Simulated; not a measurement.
# Al2Cu: element swaps in one structure

The structure type of Al2Cu is kept and its elements are changed: Cu → Zn. Wanted are volume, gap and formation energy of each.

Method: DFT PBEsol, scalar-relativistic, plane waves, PAW.

1 further run of the same task is left out (set aside as unsound or not needed).

## 1. The starting structure

The structure is tetragonal, space group I4/mcm (No. 140). The conventional cell has a = 5.992 Å, b = 5.992 Å, c = 4.829 Å, α = 90.00°, β = 90.00°, γ = 90.00°. Al (site symmetry m2m) is surrounded by 4 Cu at 2.56 Å and 3 Al at 2.70 to 2.86 Å. Cu (site symmetry 422) is surrounded by 2 Cu at 2.41 Å and 8 Al at 2.56 Å.

Structure file:

```cif
data_structure
_symmetry_space_group_name_H-M 'I4/mcm'
_symmetry_Int_Tables_number 140
_cell_length_a 5.9924
_cell_length_b 5.9924
_cell_length_c 4.8287
_cell_angle_alpha 90.000
_cell_angle_beta 90.000
_cell_angle_gamma 90.000
_cell_volume 173.39
loop_
_atom_site_label
_atom_site_type_symbol
_atom_site_symmetry_multiplicity
_atom_site_Wyckoff_symbol
_atom_site_fract_x
_atom_site_fract_y
_atom_site_fract_z
_atom_site_occupancy
Al1 Al 8 h 0.15934 0.34066 0.00000 1
Cu1 Cu 4 a 0.00000 0.00000 0.75000 1
```

It goes back to an entry of the Materials Project.

It is the result of an earlier relaxation at this level (volume 14.45 Å³/atom; gap on the mesh: none (metal)).

## 2. The substitution Cu → Zn

The start of Al2Zn: fractional positions of relaxed Al2Cu, cell scaled by 0.982, a guess from tabulated radii.

## 3. Probe: one point at the start (Al2Zn)

The input, input.yaml:

```yaml
crystal:
  lattice:
    - [-2.9426710875, 2.9426710875, 2.3712367263]
    - [2.9426710875, -2.9426710875, 2.3712367263]
    - [2.9426710875, 2.9426710875, -2.3712367263]
  atoms:
    - { symbol: Al, position: [0.8406606826, 0.6593393174, 0.5] }
    - { symbol: Al, position: [0.6593393174, 0.1593393174, 0.8186786349] }
    - { symbol: Al, position: [0.3406606826, 0.8406606826, 0.1813213651] }
    - { symbol: Al, position: [0.1593393174, 0.3406606826, 0.5] }
    - { symbol: Zn, position: [0.25, 0.25, 0.0] }
    - { symbol: Zn, position: [0.75, 0.75, 0.0] }
basis:
  ecutwfc: 420
kpoints:
  mp_grid: { grid: [6, 6, 6] }
hamiltonian:
  xc: pbesol
scf:
  occupations: { method: gaussian, width: 0.1 }
output:
  forces: true
  stress: true
  eigenvalues: true
```

Command:

```
> dft run input.yaml --threads 1 --pin off --max-ram 2560MiB --backend cpu --events-out ev --progress --plain --runs-dir out
```

Log:

```text
[... 32 lines left out ...]
SCF 1 converged in 7 iterations: F = -8658.760690 eV  dr2 = 4.21e-9
SCF converged after 7 iterations
Free energy (F): -8658.760690 eV
Harris-Foulkes:  -8658.760690 eV  (|F-HF|=3.02e-9)
Internal energy: -8658.742269 eV  (E = F + TS)
E sigma→0 (E₀):  -8658.751479 eV
Entropy (-TS):   -0.018422 eV (-3.070 meV/atom)
Fermi energy:    11.095375 eV
--- Per-component energies (eV) ---
  E_band       = 142.256808
  E_kinetic    = 369.299772
  E_local      = -4084.562868  (includes V_loc(G=0)·N_el)
  E_nonlocal   = 1255.575183
  E_hartree    = 1807.221987
  E_xc         = -440.513946
  E_vxc        = -236.471844  (∫ρ·V_xc dr)
  E_paw        = -5383.108068  (= ΣΔE_a)
  E_vpaw       = -776.031159  (= ΣTr[D̂ρ^β])
  E_aug_tail   = -0.000715  (compensation charges beyond the density's cutoff)
  E_ewald      = -2184.324880
  E_core_change = 1.671266  (= ΣΔE_core)
  E_smearing   = -0.018422  (= −TS)
  E_closure    = -0.000000  (closes the sum)
  Σ components = -8658.760690   (vs F -8658.760690, Δ=0.00e0)
--- Forces (eV/Å), atoms counted from 1 ---
  atom   1  Al    -0.48280497     0.48280497     0.00000000
  atom   2  Al    -0.48280497    -0.48280497     0.00000000
  atom   3  Al     0.48280497     0.48280497     0.00000000
  atom   4  Al     0.48280497    -0.48280497     0.00000000
  atom   5  Zn     0.00000000    -0.00000000     0.00000000
  atom   6  Zn    -0.00000000     0.00000000     0.00000000
  max |Σ_I F_I| component: 6.25e-17 eV/Å
--- Stress (GPa, compression-positive) ---
       18.217418       0.000000       0.000000
        0.000000      18.217418       0.000000
        0.000000       0.000000      19.349500
  P = ⅓ Tr σ = 18.5948 GPa (185.948 kbar)
--- Band table (eV; the first three rows and the last of 30) ---
  k-point 0: bands = ["-1.3622", "1.3895", "1.5853", "1.5853", "1.8593", "2.2284", "2.3955", "2.4777", "2.8409", "2.8409", "2.9017", "6.8808", "6.8808", "7.7354", "7.7495", "8.5875", "8.8567", "8.8567", "10.2660", "10.3608", "10.4932", "11.3216", "11.3216", "15.7821"]
  k-point 1: bands = ["-1.1343", "1.3905", "1.5755", "1.6143", "1.8725", "2.2030", "2.4077", "2.4552", "2.8401", "2.8409", "2.8657", "4.9463", "7.0968", "7.3951", "8.2416", "8.2774", "8.4537", "9.6616", "10.6314", "11.1754", "11.4007", "12.0261", "12.3409", "13.6478"]
  k-point 2: bands = ["-0.4918", "1.3900", "1.5560", "1.6754", "1.8478", "2.1547", "2.4009", "2.4329", "2.8071", "2.8384", "2.8409", "3.0341", "6.8217", "7.6008", "7.7097", "8.0624", "8.6910", "9.2804", "11.3920", "11.6356", "12.9604", "13.3138", "13.9653", "14.1744"]
  k-point 29: bands = ["0.9335", "1.6933", "1.6933", "1.7201", "2.2529", "2.3314", "2.4712", "2.4978", "2.7328", "2.8376", "2.8376", "3.0781", "3.0781", "4.7071", "5.1895", "6.1534", "12.8053", "12.9602", "12.9602", "13.4953", "14.7789", "14.7789", "14.9373", "15.1919"]
```

Run time: 2 s. Hardware: 1 thread of Intel Xeon 6975P-C (Granite Rapids), shared host; peak memory 0.41 GiB.

The probe gives pressure 18.6 GPa, largest force 0.68 eV/Å, gap on this mesh none (metal). With stress or forces this large, a rough relaxation on a coarse mesh goes ahead of the careful one.

## 4. A loose first relaxation (Al2Zn)

Edit input.yaml of step 3 so:

```diff
@@ -24 +24,6 @@
   eigenvalues: true
+relax:
+  adjacent_minimum: "off"
+  f_tol: 0.05
+  max_steps: 60
+  cell: { stress_tol: 0.5 }
```

Command:

```
> dft run input.yaml --threads 1 --pin off --max-ram 2560MiB --backend cpu --events-out ev --progress --plain --runs-dir out
```

Log:

```text
Warning: RAYON_NUM_THREADS=1 ignored (pool sized by the plan → 1); use --threads N
Engine: dft, x86_64-unknown-linux-gnu
Pseudopotentials: kind: paw
Pseudopotential: Al, paw, valence charge 3, recommended cutoff 420 eV (normal), Al.paw
Pseudopotential: Zn, paw, valence charge 12, recommended cutoff 420 eV (normal), Zn.paw
Functional definition: PBEsol
  exchange = pbesol_x
  correlation = pbesol_c
Crystal: 6 atoms, lattice volume = 82.133 Å³
Basis set: ecut = 420 eV, 1583 PW (Γ), exchange–correlation on 72×72×72 points (8 copies of the dense FFT grid, shifted against one another)
Bands: 24, of which v1, the nominal top of the filled ones, is band 18 counted from 1 (17 counted from 0)
Symmetry: 16 space group operations
Space group: I4/mcm (ITA 140), of the structure as read, at distance tolerance 4.3e-5 Å
k-points: 30 of 216
Non-local potential: Al, projectors of the file, l = 0: 2, l = 1: 2, l = 2: 1
Non-local potential: Zn, projectors of the file, l = 0: 2, l = 1: 2, l = 2: 3, l = 3: 1
PAW form: soft (Blöchl's): semilocal exchange-correlation on the pseudo side does not see the compensation charge
PAW frozen core: Al, regenerated for the run's functional, and the local potential with it (the file was generated under x = pbe(κ = 0.804, μ = 0.2195149727645171), c = pbe(β = 0.06672455060314922))
PAW frozen core: Zn, regenerated for the run's functional, and the local potential with it (the file was generated under x = pbe(κ = 0.804, μ = 0.2195149727645171), c = pbe(β = 0.06672455060314922))
PAW one-centre angular grid: Al, 110 points (default); XC on 64 Gauss nodes
PAW one-centre angular grid: Zn, 590 points (default); XC on 64 Gauss nodes
Initial density: superposition of atomic densities (neutral atoms: chi_scale 0, normalization atom), corrected by the library's trained network
Initial wavefunctions: pseudopotential atomic-orbital guess
Functional: x = pbesol(κ = 0.804, μ = 0.12345679012345678), c = pbesol(β = 0.046)
SCF iter   1: F=—  HF=-8658.762093 eV  |F-HF|=—  |Δ(HF+E_count)|=         —  Δρ=3.24e-3  dr2=4.28e-3  ethr=1.77e-3  ⟨swp⟩=8.3  Hψ=4366  notcnv=0
preconditioner: auto → Kerker (q_TF=auto, 2.378 Å⁻¹)  [metal: Δε(μ)=0.065 eV  Ē_g=9.927 eV  σ=0.100 eV  W_gap=0.34  n_scr=16 (ndim 8)  ℏωp=24.6 eV  f_vac=0.000  D(μ)=3.67/eV (n_scr^D=34)]
SCF iter   2: F=—  HF=-8658.761154 eV  |F-HF|=—  |Δ(HF+E_count)|=   9.39e-4  Δρ=1.15e-3  dr2=1.51e-3  ethr=1.19e-5  ⟨swp⟩=2.0  Hψ=1391  notcnv=0  defer=2
SCF iter   3: F=—  HF=-8658.760832 eV  |F-HF|=—  |Δ(HF+E_count)|=   3.22e-4  Δρ=9.86e-4  dr2=5.98e-4  ethr=4.19e-6  ⟨swp⟩=2.2  Hψ=1088  notcnv=0  defer=2
SCF iter   4: F=—  HF=-8658.760709 eV  |F-HF|=—  |Δ(HF+E_count)|=   1.23e-4  Δρ=3.06e-4  dr2=7.60e-5  ethr=1.66e-6  ⟨swp⟩=2.3  Hψ=1228  notcnv=0  defer=2
SCF iter   5: F=—  HF=-8658.760691 eV  |F-HF|=—  |Δ(HF+E_count)|=   1.80e-5  Δρ=7.03e-5  dr2=4.99e-6  ethr=2.11e-7  ⟨swp⟩=2.3  Hψ=1079  notcnv=0  defer=2
SCF iter   6: F=—  HF=-8658.760690 eV  |F-HF|=—  |Δ(HF+E_count)|=   1.22e-6  Δρ=1.53e-5  dr2=1.05e-7  ethr=1.39e-8  ⟨swp⟩=2.2  Hψ=1169  notcnv=0  defer=2
SCF iter   7: F=-8658.760690 eV  HF=-8658.760690 eV  |F-HF|=3.03e-9  |Δ(HF+E_count)|=   1.14e-8  Δρ=2.46e-6  dr2=4.21e-9  ethr=2.78e-10  ⟨swp⟩=7.1  Hψ=3168  notcnv=0
SCF 1 converged in 7 iterations: F = -8658.760690 eV  dr2 = 4.21e-9
relax step   1: F+E_penalty+E_count = -8658.76069018 eV  Δ(F+E_penalty+E_count) = +0.000e0 eV  max|allowed force component| = 4.828e-1 eV/Å  Δτ_max = 0.0000 Å  P = +18.595 GPa  Ω = 82.133 Å³  (7 SCF iters, dr2 threshold 1.00e-7 eV, accepted)
Crystal: 6 atoms, lattice volume = 90.342 Å³
Basis set: ecut = 420 eV, 1753 PW (Γ), exchange–correlation on 72×72×72 points (8 copies of the dense FFT grid, shifted against one another)
Initial density: handed on by an earlier stage of this run
Initial wavefunctions: those handed on with the density
iter 1 solved again at ethr=4.25e-4 eV; its pass at ethr=3.10e-3 eV (dr2=1.53e-1 eV) is discarded
SCF iter   1: F=—  HF=-8659.458535 eV  |F-HF|=—  |Δ(HF+E_count)|=         —  Δρ=1.49e-2  dr2=1.52e-1  ethr=4.25e-4  ⟨swp⟩=1.0  Hψ=5183  notcnv=0
preconditioner: auto → Kerker (q_TF=auto, 2.340 Å⁻¹)  [metal: Δε(μ)=0.054 eV  Ē_g=9.618 eV  σ=0.100 eV  W_gap=0.29  n_scr=16 (ndim 8)  ℏωp=23.4 eV  f_vac=0.000  D(μ)=4.70/eV (n_scr^D=46)]
SCF iter   2: F=—  HF=-8659.421338 eV  |F-HF|=—  |Δ(HF+E_count)|=   3.72e-2  Δρ=3.21e-3  dr2=4.66e-3  ethr=4.21e-4  ⟨swp⟩=2.2  Hψ=1414  notcnv=0
SCF iter   3: F=—  HF=-8659.411461 eV  |F-HF|=—  |Δ(HF+E_count)|=   9.88e-3  Δρ=3.15e-3  dr2=9.05e-3  ethr=1.30e-5  ⟨swp⟩=2.1  Hψ=1482  notcnv=0  defer=3
SCF iter   4: F=—  HF=-8659.408583 eV  |F-HF|=—  |Δ(HF+E_count)|=   2.88e-3  Δρ=1.11e-3  dr2=1.22e-3  ethr=1.30e-5  ⟨swp⟩=2.3  Hψ=1098  notcnv=0  defer=3
SCF iter   5: F=—  HF=-8659.408297 eV  |F-HF|=—  |Δ(HF+E_count)|=   2.86e-4  Δρ=3.35e-4  dr2=1.05e-4  ethr=3.38e-6  ⟨swp⟩=2.0  Hψ=1092  notcnv=0  defer=4
SCF iter   6: F=—  HF=-8659.408266 eV  |F-HF|=—  |Δ(HF+E_count)|=   3.07e-5  Δρ=5.25e-5  dr2=2.52e-6  ethr=2.91e-7  ⟨swp⟩=2.0  Hψ=1146  notcnv=0  defer=4
SCF iter   7: F=-8659.408265 eV  HF=-8659.408265 eV  |F-HF|=3.21e-8  |Δ(HF+E_count)|=   1.23e-6  Δρ=6.83e-6  dr2=4.04e-8  ethr=1.67e-9  ⟨swp⟩=8.4  Hψ=4134  notcnv=0
SCF 2 converged in 7 iterations: F = -8659.408265 eV  dr2 = 4.04e-8
relax step   2: F+E_penalty+E_count = -8659.40826489 eV  Δ(F+E_penalty+E_count) = -6.476e-1 eV  max|allowed force component| = 2.361e-1 eV/Å  Δτ_max = 0.0250 Å  P = +5.934 GPa  Ω = 90.342 Å³  energy of the carried Pulay correction = -4.624e-3 eV  (7 SCF iters, dr2 threshold 6.00e-7 eV, accepted)
Crystal: 6 atoms, lattice volume = 94.745 Å³
Basis set: ecut = 420 eV, 1905 PW (Γ), exchange–correlation on 72×72×72 points (8 copies of the dense FFT grid, shifted against one another)
iter 1 solved again at ethr=9.47e-5 eV; its pass at ethr=3.10e-3 eV (dr2=3.41e-2 eV) is discarded
SCF iter   1: F=—  HF=-8659.544758 eV  |F-HF|=—  |Δ(HF+E_count)|=         —  Δρ=7.19e-3  dr2=3.46e-2  ethr=9.47e-5  ⟨swp⟩=1.5  Hψ=5050  notcnv=0
preconditioner: auto → Kerker (q_TF=auto, 2.322 Å⁻¹)  [metal: Δε(μ)=0.060 eV  Ē_g=9.192 eV  σ=0.100 eV  W_gap=0.33  n_scr=16 (ndim 8)  ℏωp=22.9 eV  f_vac=0.000  D(μ)=3.92/eV (n_scr^D=34)]
SCF iter   2: F=—  HF=-8659.536575 eV  |F-HF|=—  |Δ(HF+E_count)|=   8.18e-3  Δρ=1.60e-3  dr2=1.56e-3  ethr=9.47e-5  ⟨swp⟩=2.1  Hψ=1353  notcnv=0
SCF iter   3: F=—  HF=-8659.534298 eV  |F-HF|=—  |Δ(HF+E_count)|=   2.28e-3  Δρ=1.58e-3  dr2=2.16e-3  ethr=4.33e-6  ⟨swp⟩=2.0  Hψ=1413  notcnv=0
SCF iter   4: F=—  HF=-8659.533611 eV  |F-HF|=—  |Δ(HF+E_count)|=   6.87e-4  Δρ=5.54e-4  dr2=2.94e-4  ethr=4.33e-6  ⟨swp⟩=2.2  Hψ=1011  notcnv=0
SCF iter   5: F=—  HF=-8659.533542 eV  |F-HF|=—  |Δ(HF+E_count)|=   6.82e-5  Δρ=1.34e-4  dr2=1.71e-5  ethr=8.17e-7  ⟨swp⟩=2.2  Hψ=1134  notcnv=0
SCF iter   6: F=—  HF=-8659.533537 eV  |F-HF|=—  |Δ(HF+E_count)|=   5.07e-6  Δρ=2.84e-5  dr2=6.91e-7  ethr=4.75e-8  ⟨swp⟩=2.1  Hψ=1142  notcnv=0
SCF iter   7: F=-8659.533537 eV  HF=-8659.533537 eV  |F-HF|=1.29e-8  |Δ(HF+E_count)|=   2.13e-7  Δρ=4.03e-6  dr2=8.05e-9  ethr=1.67e-9  ⟨swp⟩=7.3  Hψ=3564  notcnv=0
SCF 3 converged in 7 iterations: F = -8659.533537 eV  dr2 = 8.05e-9
relax step   3: F+E_penalty+E_count = -8659.53353707 eV  Δ(F+E_penalty+E_count) = -1.253e-1 eV  max|allowed force component| = 3.129e-2 eV/Å  Δτ_max = 0.0323 Å  P = +1.274 GPa  Ω = 94.745 Å³  energy of the carried Pulay correction = -6.928e-3 eV  (7 SCF iters, dr2 threshold 6.00e-7 eV, accepted)
[... 10 lines left out ...]
relax step   4: F+E_penalty+E_count = -8659.55433082 eV  Δ(F+E_penalty+E_count) = -2.079e-2 eV  max|allowed force component| = 1.885e-2 eV/Å  Δτ_max = 0.0097 Å  P = -0.257 GPa  Ω = 96.522 Å³  energy of the carried Pulay correction = -7.825e-3 eV  (6 SCF iters, dr2 threshold 6.00e-7 eV, accepted)
[... 10 lines left out ...]
relax step   5: F+E_penalty+E_count = -8659.56817818 eV  Δ(F+E_penalty+E_count) = -1.385e-2 eV  max|allowed force component| = 3.634e-2 eV/Å  Δτ_max = 0.0047 Å  P = -0.731 GPa  Ω = 97.255 Å³  energy of the carried Pulay correction = -8.191e-3 eV  (5 SCF iters, dr2 threshold 6.00e-7 eV, accepted)
[... 10 lines left out ...]
relax step   6: F+E_penalty+E_count = -8659.56536266 eV  Δ(F+E_penalty+E_count) = +2.816e-3 eV  max|allowed force component| = 1.272e-2 eV/Å  Δτ_max = 0.0047 Å  P = +0.049 GPa  Ω = 96.443 Å³  energy of the carried Pulay correction = -7.786e-3 eV  (5 SCF iters, dr2 threshold 6.00e-7 eV, rejected (line search))
[... 11 lines left out ...]
relax step   7: F+E_penalty+E_count = -8659.57183438 eV  Δ(F+E_penalty+E_count) = -3.656e-3 eV  max|allowed force component| = 6.470e-3 eV/Å  Δτ_max = 0.0068 Å  P = +0.208 GPa  Ω = 96.164 Å³  energy of the carried Pulay correction = -7.646e-3 eV  (6 SCF iters, accepted)
[... 9 lines left out ...]
relax step   8: F+E_penalty+E_count = -8659.58707234 eV  Δ(F+E_penalty+E_count) = -1.524e-2 eV  max|allowed force component| = 6.651e-3 eV/Å  Δτ_max = 0.0000 Å  P = +0.387 GPa  Ω = 96.164 Å³  stress off target by 5.51e-1 GPa  SCF on the basis re-selected at this cell (its energy is not comparable with the rows above)  (5 SCF iters)
[... 10 lines left out ...]
relax step   9: F+E_penalty+E_count = -8659.58697465 eV  Δ(F+E_penalty+E_count) = +9.769e-5 eV  max|allowed force component| = 1.177e-2 eV/Å  Δτ_max = 0.0005 Å  P = -0.136 GPa  Ω = 96.821 Å³  energy of the carried Pulay correction = -2.904e-4 eV  (5 SCF iters, dr2 threshold 6.00e-7 eV, accepted)
iter 1 solved again at ethr=1.37e-7 eV; its pass at ethr=3.10e-3 eV (dr2=4.94e-5 eV) is discarded
SCF iter   1: F=—  HF=-8659.587304 eV  |F-HF|=—  |Δ(HF+E_count)|=         —  Δρ=1.79e-4  dr2=7.84e-7  ethr=1.37e-7  ⟨swp⟩=3.0  Hψ=6000  notcnv=0
preconditioner: auto → Kerker (q_TF=auto, 2.314 Å⁻¹)  [metal: Δε(μ)=0.064 eV  Ē_g=8.973 eV  σ=0.100 eV  W_gap=0.33  n_scr=16 (ndim 8)  ℏωp=22.6 eV  f_vac=0.000  D(μ)=1.80/eV (n_scr^D=12)]
SCF iter   2: F=—  HF=-8659.587261 eV  |F-HF|=—  |Δ(HF+E_count)|=   4.29e-5  Δρ=9.13e-5  dr2=2.97e-7  ethr=2.18e-9  ⟨swp⟩=1.8  Hψ=952  notcnv=0
SCF iter   3: F=—  HF=-8659.587254 eV  |F-HF|=—  |Δ(HF+E_count)|=   6.82e-6  Δρ=1.55e-5  dr2=9.13e-8  ethr=8.25e-10  ⟨swp⟩=2.0  Hψ=1160  notcnv=0
SCF iter   4: F=-8659.587254 eV  HF=-8659.587254 eV  |F-HF|=3.67e-9  |Δ(HF+E_count)|=   9.99e-8  Δρ=2.44e-6  dr2=1.95e-9  ethr=1.67e-11  ⟨swp⟩=4.0  Hψ=3311  notcnv=0
SCF 10 converged in 4 iterations: F = -8659.587254 eV  dr2 = 1.95e-9
relax step  10: F+E_penalty+E_count = -8659.58725429 eV  Δ(F+E_penalty+E_count) = -2.796e-4 eV  max|allowed force component| = 1.181e-2 eV/Å  Δτ_max = 0.0000 Å  P = -0.135 GPa  Ω = 96.821 Å³  stress off target by 3.95e-1 GPa  SCF on the basis re-selected at this cell (its energy is not comparable with the rows above)  (4 SCF iters)
basis re-selected at this cell: Δ(F+E_penalty+E_count) = -2.796e-4 eV, ΔP = +0.000 GPa vs the last step (what re-selecting the basis moved, of the pressure what is left beyond the Pulay correction that the steps carried, after the strain that the cell walked since its last selection, with what the two solves' SCF thresholds leave and, on support functions, any second-order correction that the steps lacked; it is no measure of the basis error at this ecutwfc). This SCF's stress stands 3.95e-1 GPa from its target on what of the cell is left free (relax.cell.stress_tol is 5.00e-1 GPa) and its largest allowed force component is 1.18e-2 eV/Å (relax.f_tol is 5.00e-2 eV/Å): within both
SCF converged after 4 iterations
Free energy (F): -8659.587254 eV
Harris-Foulkes:  -8659.587254 eV  (|F-HF|=3.67e-9)
Internal energy: -8659.578263 eV  (E = F + TS)
E sigma→0 (E₀):  -8659.582759 eV
Entropy (-TS):   -0.008991 eV (-1.498 meV/atom)
Fermi energy:    8.923885 eV
--- Per-component energies (eV) ---
  E_band       = 88.550682
  E_kinetic    = 353.720650
  E_local      = -4304.405929  (includes V_loc(G=0)·N_el)
  E_nonlocal   = 1258.599798
  E_hartree    = 1895.275411
  E_xc         = -432.157193
  E_vxc        = -225.724656  (∫ρ·V_xc dr)
  E_paw        = -5387.190788  (= ΣΔE_a)
  E_vpaw       = -784.188384  (= ΣTr[D̂ρ^β])
  E_aug_tail   = -0.000708  (compensation charges beyond the density's cutoff)
  E_ewald      = -2045.090771
  E_core_change = 1.671266  (= ΣΔE_core)
  E_smearing   = -0.008991  (= −TS)
  E_closure    = -0.000000  (closes the sum)
  Σ components = -8659.587254   (vs F -8659.587254, Δ=0.00e0)
--- Forces (eV/Å), atoms counted from 1 ---
  atom   1  Al    -0.01180636     0.01180636     0.00000000
  atom   2  Al    -0.01180636    -0.01180636     0.00000000
  atom   3  Al     0.01180636     0.01180636     0.00000000
  atom   4  Al     0.01180636    -0.01180636     0.00000000
  atom   5  Zn    -0.00000000     0.00000000     0.00000000
  atom   6  Zn    -0.00000000     0.00000000     0.00000000
  max |Σ_I F_I| component: 1.34e-17 eV/Å
--- Stress (GPa, compression-positive) ---
       -0.395466       0.000000      -0.000000
        0.000000      -0.395466      -0.000000
       -0.000000      -0.000000       0.385455
  P = ⅓ Tr σ = -0.1352 GPa (-1.352 kbar)
--- Band table (eV; the first three rows and the last of 30) ---
  k-point 0: bands = ["-2.1602", "0.0097", "0.3070", "0.3070", "0.5742", "0.8075", "0.9883", "1.0494", "1.3733", "1.3733", "1.4276", "5.1107", "5.1107", "5.2428", "6.3561", "6.6212", "7.5432", "7.5432", "8.1854", "8.2443", "8.7027", "9.3291", "9.3291", "12.6207"]
  k-point 1: bands = ["-1.9624", "0.0108", "0.3014", "0.3247", "0.5844", "0.7897", "0.9954", "1.0378", "1.3729", "1.3733", "1.4072", "3.2098", "5.3177", "5.8945", "6.2658", "6.8166", "7.1381", "7.7554", "8.0535", "9.2861", "9.5326", "10.0429", "10.1722", "10.6365"]
  k-point 2: bands = ["-1.3984", "0.0154", "0.2902", "0.3613", "0.5609", "0.7555", "1.0098", "1.0115", "1.3708", "1.3721", "1.3733", "1.5253", "5.7629", "5.8810", "6.2215", "6.3498", "6.7470", "7.2766", "8.7387", "8.9782", "11.0029", "11.1279", "11.2338", "11.6228"]
  k-point 29: bands = ["-0.2966", "0.3719", "0.3719", "0.3826", "0.8449", "0.9692", "1.0321", "1.2071", "1.3717", "1.3717", "1.3750", "1.7583", "1.7583", "2.5906", "4.2356", "4.8762", "10.4382", "11.0453", "11.0453", "11.4710", "12.3208", "12.3803", "12.4636", "12.4636"]
--- Relaxed structure (8 steps of the walk, 7 accepted, 2 SCFs on fresh bases) ---
  F+E_penalty+E_count = -8659.58725429 eV   max|allowed force component| = 1.181e-2 eV/Å   (the final SCF, on the basis selected at the relaxed cell)
  cell:  # Å, volume = 96.8211 Å³
    - [-3.173139273419642, 3.173139273419642, 2.4039857074891584]
    - [3.173139273419642, -3.173139273419642, 2.4039857074891584]
    - [3.173139273419642, 3.173139273419642, -2.4039857074891584]
  atoms:
    - { symbol: Al, position: [0.8485228009075854, 0.651477199092415, 0.5000000000000001] }
    - { symbol: Al, position: [0.651477199092415, 0.15147719909241503, 0.8029543981848299] }
    - { symbol: Al, position: [0.3485228009075849, 0.8485228009075851, 0.19704560181517025] }
    - { symbol: Al, position: [0.15147719909241497, 0.3485228009075851, 0.5] }
    - { symbol: Zn, position: [0.24999999999999997, 0.24999999999999997, -1.0746210644639112e-20] }
    - { symbol: Zn, position: [0.75, 0.75, -1.0746210644639064e-20] }
```

It took 21 s on 1 thread of Intel Xeon 6975P-C (Granite Rapids), shared host; peak memory 0.43 GiB.

Relaxation path:

| step | energy from step 1 (eV/cell) | largest force component (eV/Å) | pressure (GPa) | volume (Å³) |
| --- | --- | --- | --- | --- |
| 1 | 0.0000 | 0.4828 | 18.59 | 82.13 |
| 2 | -0.6476 | 0.2361 | 5.93 | 90.34 |
| 3 | -0.7728 | 0.0313 | 1.27 | 94.75 |
| 4 | -0.7936 | 0.0189 | -0.26 | 96.52 |
| 5 | -0.8075 | 0.0363 | -0.73 | 97.25 |
| 6 | -0.8047 | 0.0127 | 0.05 | 96.44 |
| 7 | -0.8111 | 0.0065 | 0.21 | 96.16 |
| 8 | -0.8264 | 0.0067 | 0.39 | 96.16 |
| 9 | -0.8263 | 0.0118 | -0.14 | 96.82 |
| 10 | -0.8266 | 0.0118 | -0.14 | 96.82 |

Step 1 is the start. Steps 8, 10 each repeat the geometry before them on a plane-wave basis chosen anew, so the energy can jump there without any move. Step 6 was tried and not accepted.

Lengths and angles in the start's conventional setting:

|  | before | after | change |
| --- | --- | --- | --- |
| a (Å) | 5.885 | 6.346 | +7.8 % |
| b (Å) | 5.885 | 6.346 | +7.8 % |
| c (Å) | 4.742 | 4.808 | +1.4 % |
| volume (Å³/atom) | 13.69 | 16.14 | +17.9 % |
| shortest distance (Å) | 2.371 | 2.404 | +1.4 % |
| space group (0.01 Å) | I4/mcm | I4/mcm | same |

Forces and stress were held to the start's 16 operations: a distortion of lower symmetry was not tested.

(Part 1 of 2 ends here.)
